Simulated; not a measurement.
**Zr3O (001): surface energy and levels**

The task, for Zr3O: compute energy, relaxation and work function or band edges of the (001) face.

The COD entry's cell or inner coordinates are ideal or old and differ from later refinements, so a difference from it is no clean test against experiment.

Computed with an electronic-structure code (DFT PBE, scalar-relativistic, plane waves, PAW, unless a step's input says otherwise).

2 further runs of the same task are left out: 1 that didn't finish, 1 set aside as unsound or not needed.

### Step 1. Starting point

The structure is hexagonal, space group P6_322 (No. 182). Conventional cell: a = 5.650 Å, b = 5.650 Å, c = 5.215 Å, α = 90.00°, β = 90.00°, γ = 120.00°. Around Zr (site symmetry 2) lie 2 O at 2.28 Å. O (site symmetry 32) is surrounded by 6 Zr at 2.28 Å.

Coordinates:

```cif
data_structure
_symmetry_space_group_name_H-M 'P 1'
_symmetry_Int_Tables_number 1
_cell_length_a 5.6503
_cell_length_b 5.6503
_cell_length_c 5.2154
_cell_angle_alpha 90.000
_cell_angle_beta 90.000
_cell_angle_gamma 120.000
_cell_volume 144.20
loop_
_atom_site_label
_atom_site_type_symbol
_atom_site_fract_x
_atom_site_fract_y
_atom_site_fract_z
_atom_site_occupancy
Zr1 Zr 0.33937 0.00000 0.00000 1
Zr2 Zr 0.33937 0.33937 0.50000 1
Zr3 Zr 0.00000 0.33937 0.00000 1
Zr4 Zr 0.66063 0.00000 0.50000 1
Zr5 Zr 0.66063 0.66063 0.00000 1
Zr6 Zr 0.00000 0.66063 0.50000 1
O1 O 0.33333 0.66667 0.25000 1
O2 O 0.66667 0.33333 0.75000 1
```

It is the result of an earlier relaxation at this level (volume 18.02 Å³/atom; gap on the mesh: none (metal)).

### Step 2. The bulk in the cell of the plane

input.yaml reads:

```yaml
crystal:
  lattice:
    - [5.6503126022, 0.0, 0.0]
    - [-2.8251563011, 4.8933142528, 0.0]
    - [0.0, 0.0, 5.2153518183]
  atoms:
    - { symbol: Zr, position: [0.0, 0.3393693574, 0.0] }
    - { symbol: Zr, position: [0.6606306426, 0.0, 0.5] }
    - { symbol: Zr, position: [0.6606306426, 0.6606306426, 0.0] }
    - { symbol: Zr, position: [0.0, 0.6606306426, 0.5] }
    - { symbol: Zr, position: [0.3393693574, 0.0, 0.0] }
    - { symbol: Zr, position: [0.3393693574, 0.3393693574, 0.5] }
    - { symbol: O, position: [0.3333333333, 0.6666666667, 0.25] }
    - { symbol: O, position: [0.6666666667, 0.3333333333, 0.75] }
basis:
  ecutwfc: 420
kpoints:
  mp_grid: { grid: [6, 6, 7] }
hamiltonian:
  xc: pbe
scf:
  occupations: { method: gaussian, width: 0.1 }
output:
  forces: true
  stress: true
  eigenvalues: true
```

Run with:

```
$ dft run input.yaml --threads 2 --pin off --max-ram 5120MiB --backend cpu --events-out ev --progress --plain --runs-dir out
```

Output (excerpt; [...] marks lines left out):

```text
Warning: RAYON_NUM_THREADS=2 ignored (pool sized by the plan → 2); use --threads N
[...]
Pseudopotentials: kind: paw
Pseudopotential: Zr, paw, valence charge 12, recommended cutoff 420 eV (normal), Zr.paw
Pseudopotential: O, paw, valence charge 6, recommended cutoff 420 eV (normal), O.paw
Functional definition: PBE
[...]
Crystal: 8 atoms, lattice volume = 144.198 Å³
Basis set: ecut = 420 eV, 2825 PW (Γ), exchange–correlation on 80×80×72 points (8 copies of the dense FFT grid, shifted against one another)
Bands: 51, of which v1, the nominal top of the filled ones, is band 42 counted from 1 (41 counted from 0)
Symmetry: 12 space group operations
Space group: P6322 (ITA 182), of the structure as read, at distance tolerance 5.2e-5 Å
[...]
Entropy (-TS):   -0.028628 eV (-3.578 meV/atom)
Fermi energy:    14.643824 eV
[...]
--- Forces (eV/Å), atoms counted from 1 ---
  atom   1  Zr     0.00065209    -0.00112945    -0.00000000
  atom   2  Zr     0.00130417     0.00000000    -0.00000000
  atom   3  Zr     0.00065209     0.00112945     0.00000000
  atom   4  Zr    -0.00065209     0.00112945    -0.00000000
  atom   5  Zr    -0.00130417    -0.00000000    -0.00000000
  atom   6  Zr    -0.00065209    -0.00112945     0.00000000
  atom   7  O     -0.00000000     0.00000000    -0.00000000
  atom   8  O      0.00000000    -0.00000000    -0.00000000
[...]
--- Stress (GPa, compression-positive) ---
        0.047048       0.000000       0.000000
        0.000000       0.047048      -0.000000
        0.000000       0.000000       0.053726
  P = ⅓ Tr σ = 0.0493 GPa (0.493 kbar)
--- Band table (eV; the first three rows and the last of 28) ---
[...]
```

It took 10 s on 2 threads of Arm Neoverse V1, shared host; peak memory 0.45 GiB.

The bulk reference has the slab's in-plane cell, mesh and smearing. Its energy with the smearing taken to zero: -3280.5063 eV/atom.

### Step 3. The (001) slab

Miller indices refer to the conventional cell of the relaxed bulk, P6_322 (No. 182): a = 5.650 Å, b = 5.650 Å, c = 5.215 Å, α = 90.00°, β = 90.00°, γ = 120.00°.

Cut from the relaxed bulk: a (001) slab, 13.0 Å thick as cut, with 15 Å of vacuum; its outer planes are O (top) and O (bottom).

The slab as cut. Layers, bottom to top:

```csv
plane,atoms per cell,height over the lowest (Å)
1,O,0.00
2,Zr3,1.30
3,O,2.61
4,Zr3,3.91
5,O,5.22
6,Zr3,6.52
7,O,7.82
8,Zr3,9.13
9,O,10.43
10,Zr3,11.73
11,O,13.04
```

(Part 1 of 3 ends here.)
